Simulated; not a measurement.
# CH2OSe (SMILES OC=[Se]): one structure at several levels

The atoms stand at a structure displaced at random from a GFN2-xTB minimum. How far do the functionals agree with CCSD(T) there?

Computed with an electronic-structure code, Gaussian basis. Level: single points in def2-TZVPP.

Correlated methods freeze the cores. Filled d shells of the heavier atoms are correlated. B3LYP uses VWN-RPA correlation.

**1. Where the work starts**

5 atoms, charge 0, spin multiplicity 1.

Atoms are counted from 1 here; the program's logs count them from 0.

Bond lengths: O1–C2 1.382 Å, O1–H4 0.983 Å, C2–Se3 1.790 Å, C2–H5 1.019 Å. Angles: C2–O1–H4 111.3°, O1–C2–Se3 118.8°, O1–C2–H5 117.2°, Se3–C2–H5 122.9°.

As a file:

```mol
CH2OSe
  3D, bonds by distance, orders not assigned

  5  4  0  0  0  0  0  0  0  0999 V2000
   -0.6668   -0.7817    0.0530 O   0  0
    0.2438    0.2581    0.0356 C   0  0
    1.7408    0.1100    1.0061 Se  0  0
   -1.4046   -0.6215   -0.5765 H   0  0
   -0.0608    1.1366   -0.3815 H   0  0
  1  2  8  0
  1  4  8  0
  2  3  8  0
  2  5  8  0
M  END
```

**2. CCSD(T)/def2-TZVPP**

Input file run/in.yaml:

```yaml
crystal:
  periodic: [false, false, false]
  atoms:
    - {symbol: O, position_ang: [-0.666800, -0.781700, 0.053000]}
    - {symbol: C, position_ang: [0.243800, 0.258100, 0.035600]}
    - {symbol: Se, position_ang: [1.740800, 0.110000, 1.006100]}
    - {symbol: H, position_ang: [-1.404600, -0.621500, -0.576500]}
    - {symbol: H, position_ang: [-0.060800, 1.136600, -0.381500]}
basis:
  gaussian: {orbitals: def2-TZVPP}
correlation: {method: ccsd_t}
output: {forces: true}
```

The command line of these runs was not kept.

Standard output, shortened:

```text
Functional definition: HF
  name "HF"
  cite "Fock, Z. Phys. 61, 126 (1930) doi:10.1007/BF01340294"
  parent pbe
[...]
884 factors; integrals over basis functions are off by at most 9.1e-4 eV
[...]
mean field -68402.40595297 eV, -2513.7420539558 hartree, gradient 6.4e-6 eV, S^2 0.000000; 0 other end points of the search recorded, 0 dependent functions left out; unrestricted orbitals would lower it
11 core orbitals not correlated: weight in the atoms' cores, before any rotation towards them, 1.000 or more for the frozen orbitals, at most 0.000 for the correlated occupied ones
reference -68402.40595297 eV, -2513.7420539558 hartree; 14, 14 occupied and 113, 113 virtual orbitals, 884 factors
second order -18.28567674 eV of doubles, -0.00000000 eV of singles
cycle   1  -17.84265988 eV  change    4.4e-1 eV  update   1.2e-1
[...]
cycle  15  -18.49245801 eV  change    2.2e-6 eV  update   1.6e-6
perturbative correction -0.85216322 eV, -0.0313164207 hartree
[...]
Total energy: -68421.75057421 eV, -2514.4529556738 hartree
Atom 0 at    -0.666800    -0.781700     0.053000 Å, force     0.178846     0.933292    -0.876758 eV/Å
Atom 1 at     0.243800     0.258100     0.035600 Å, force     0.539690    -3.519879     2.515503 eV/Å
Atom 2 at     1.740800     0.110000     1.006100 Å, force    -0.599667     0.210754    -0.680081 eV/Å
Atom 3 at    -1.404600    -0.621500    -0.576500 Å, force     0.704929     0.136091     0.549971 eV/Å
Atom 4 at    -0.060800     1.136600    -0.381500 Å, force    -0.823799     2.239742    -1.508635 eV/Å
Dipole moment:    -0.543260     0.189443    -0.417043 e Å
```

It took 72 s on 4 threads, shared host; peak memory 1.4 GiB.

**3. PBE0-D4/def2-TZVPP**

run/in.yaml, as its differences from that of step 2:

```diff
@@ -10,3 +10,3 @@
   gaussian: {orbitals: def2-TZVPP}
-correlation: {method: ccsd_t}
-output: {forces: true}
+hamiltonian: {xc: pbe0, dispersion: d4}
+output: {forces: true, orbitals: {seedname: orbitals}}
```

The log in run was not kept; the run's report gives a total energy of -68455.392378 eV.

Wall time 1.2 s (4 threads, shared host); peak memory 0.24 GiB.

**4. wB97M-V/def2-TZVPP**

run/in.yaml, as its differences from that of step 3:

```diff
@@ -10,3 +10,3 @@
   gaussian: {orbitals: def2-TZVPP}
-hamiltonian: {xc: pbe0, dispersion: d4}
-output: {forces: true, orbitals: {seedname: orbitals}}
+hamiltonian: {xc: {name: wB97M-V}}
+output: {forces: true}
```

The log in run was not kept; the run's report gives a total energy of -68461.776570 eV.

Run time: 3.9 s. Hardware: 4 threads, shared host; peak memory 0.31 GiB.

**5. r2SCAN-D4/def2-TZVPP**

run/in.yaml, as its differences from that of step 4:

```diff
@@ -10,3 +10,3 @@
   gaussian: {orbitals: def2-TZVPP}
-hamiltonian: {xc: {name: wB97M-V}}
+hamiltonian: {xc: r2scan, dispersion: d4}
 output: {forces: true}
```

The log in run was not kept; the run's report gives a total energy of -68464.666885 eV.

It took 1.9 s on 4 threads, shared host; peak memory 0.16 GiB.

**6. PBE-D4/def2-TZVPP**

run/in.yaml, as its differences from that of step 5:

```diff
@@ -10,3 +10,3 @@
   gaussian: {orbitals: def2-TZVPP}
-hamiltonian: {xc: r2scan, dispersion: d4}
+hamiltonian: {xc: pbe, dispersion: d4}
 output: {forces: true}
```

Standard output, shortened:

```text
Functional definition: PBE
  name "PBE"
  cite "Perdew, Burke & Ernzerhof, Phys. Rev. Lett. 77, 3865 (1996) doi:10.1103/PhysRevLett.77.3865"
[... 1 set-up line as earlier in the session ...]
[...]
836 factors; their error is unknown
[...]
mean field -68453.43885941 eV, -2515.6174786760 hartree, gradient 3.5e-5 eV, S^2 0.000000; 0 other end points of the search recorded, 0 dependent functions left out
[...]
reference -68453.43888840 eV, -2515.6174797414 hartree; 25, 25 occupied and 113, 113 virtual orbitals, 836 factors
Total energy: -68453.51603679 eV, -2515.6203148923 hartree
Atom 0 at    -0.666800    -0.781700     0.053000 Å, force     0.570064     0.834088    -0.552486 eV/Å
Atom 1 at     0.243800     0.258100     0.035600 Å, force     0.540224    -3.713503     2.530994 eV/Å
Atom 2 at     1.740800     0.110000     1.006100 Å, force    -0.400751     0.194117    -0.538095 eV/Å
Atom 3 at    -1.404600    -0.621500    -0.576500 Å, force     0.216747     0.186725     0.194704 eV/Å
Atom 4 at    -0.060800     1.136600    -0.381500 Å, force    -0.926283     2.498572    -1.635117 eV/Å
Dipole moment:    -0.574952     0.156281    -0.416886 e Å
```

Wall time 0.85 s (4 threads, shared host); peak memory 0.14 GiB.

**7. B3LYP-D4/def2-TZVPP**

run/in.yaml, as its differences from that of step 6:

```diff
@@ -10,3 +10,3 @@
   gaussian: {orbitals: def2-TZVPP}
-hamiltonian: {xc: pbe, dispersion: d4}
+hamiltonian: {xc: {name: B3LYP}, dispersion: d4}
 output: {forces: true}
```

The log in run was not kept; the run's report gives a total energy of -68467.726928 eV.

It took 1.2 s on 4 threads, shared host; peak memory 0.24 GiB.

**8. HSE06-D4/def2-TZVPP**

run/in.yaml, as its differences from that of step 7:

```diff
@@ -10,3 +10,3 @@
   gaussian: {orbitals: def2-TZVPP}
-hamiltonian: {xc: {name: B3LYP}, dispersion: d4}
+hamiltonian: {xc: hse06, dispersion: d4}
 output: {forces: true}
```

The log in run was not kept; the run's report gives a total energy of -68455.331236 eV.

It took 1.4 s on 4 threads, shared host; peak memory 0.25 GiB.

**9. The levels compared**

| method | RMS force component (eV/Å) | RMS error against CCSD(T) (eV/Å) | angle to CCSD(T) forces (°) | dipole (D) |
| --- | --- | --- | --- | --- |
| CCSD(T) | 1.422 | reference | reference | 3.41 |
| PBE0-D4 | 1.644 | 0.293 | 7.2 | 3.65 |
| wB97M-V | 1.596 | 0.252 | 6.9 | 3.68 |
| r2SCAN-D4 | 1.521 | 0.155 | 4.7 | 3.70 |
| PBE-D4 | 1.465 | 0.235 | 9.2 | 3.49 |
| B3LYP-D4 | 1.485 | 0.140 | 4.9 | 3.57 |
| HSE06-D4 | 1.640 | 0.290 | 7.2 | 3.64 |

Energy less the free neutral atoms in their ground states at the same level (atoms from separate runs):

Differences are taken before rounding.

| method | rung | energy less atoms (eV) | from CCSD(T) (eV) |
| --- | --- | --- | --- |
| PBE-D4 | GGA | -18.791 | -1.446 |
| r2SCAN-D4 | meta-GGA | -18.054 | -0.708 |
| PBE0-D4 | hybrid | -17.910 | -0.565 |
| B3LYP-D4 | hybrid | -17.874 | -0.529 |
| HSE06-D4 | screened hybrid | -17.933 | -0.588 |
| wB97M-V | range-separated hybrid | -17.801 | -0.456 |
| Hartree-Fock | wavefunction | -11.079 | +6.266 |
| MP2 | wavefunction | -17.903 | -0.558 |
| CCSD | wavefunction | -16.799 | +0.546 |
| CCSD(T) | wavefunction | -17.345 | 0 |

What each level took, beside its miss in the forces (shared host):

| method | time | RMS force error (eV/Å) |
| --- | --- | --- |
| CCSD(T) | 72 s | 0 |
| PBE0-D4 | 1.2 s | 0.293 |
| wB97M-V | 3.9 s | 0.252 |
| r2SCAN-D4 | 1.9 s | 0.155 |
| PBE-D4 | 0.85 s | 0.235 |
| B3LYP-D4 | 1.2 s | 0.140 |
| HSE06-D4 | 1.4 s | 0.290 |

**10. Outcome**

| quantity | value |
| --- | --- |
| energy less free atoms, CCSD(T)/def2-TZVPP | -17.345 eV |
| RMS force component | 1.422 to 1.644 eV/Å over the methods |
| RMS force error | PBE0-D4 0.293, wB97M-V 0.252, r2SCAN-D4 0.155, PBE-D4 0.235, B3LYP-D4 0.140, HSE06-D4 0.290 eV/Å |
| HOMO and LUMO, PBE0-D4 | -6.41 and -2.24 eV |
| T1 diagnostic | 0.018 |

What this shows: Against CCSD(T) the functionals' energies less atoms differ by -1.446 to -0.456 eV, PBE-D4 by -1.446 eV. CCSD(T) in triple zeta still lacks some correlation energy of the bonds, so part of these gaps is its own basis error and they don't rank the functionals. For forces B3LYP-D4 does best and PBE0-D4 worst. Frozen-core CCSD(T) forces in triple zeta carry basis errors of their own, and this is one geometry, so small gaps rank nothing. The restricted Hartree–Fock reference is unstable towards an unrestricted one at one or more of these structures.
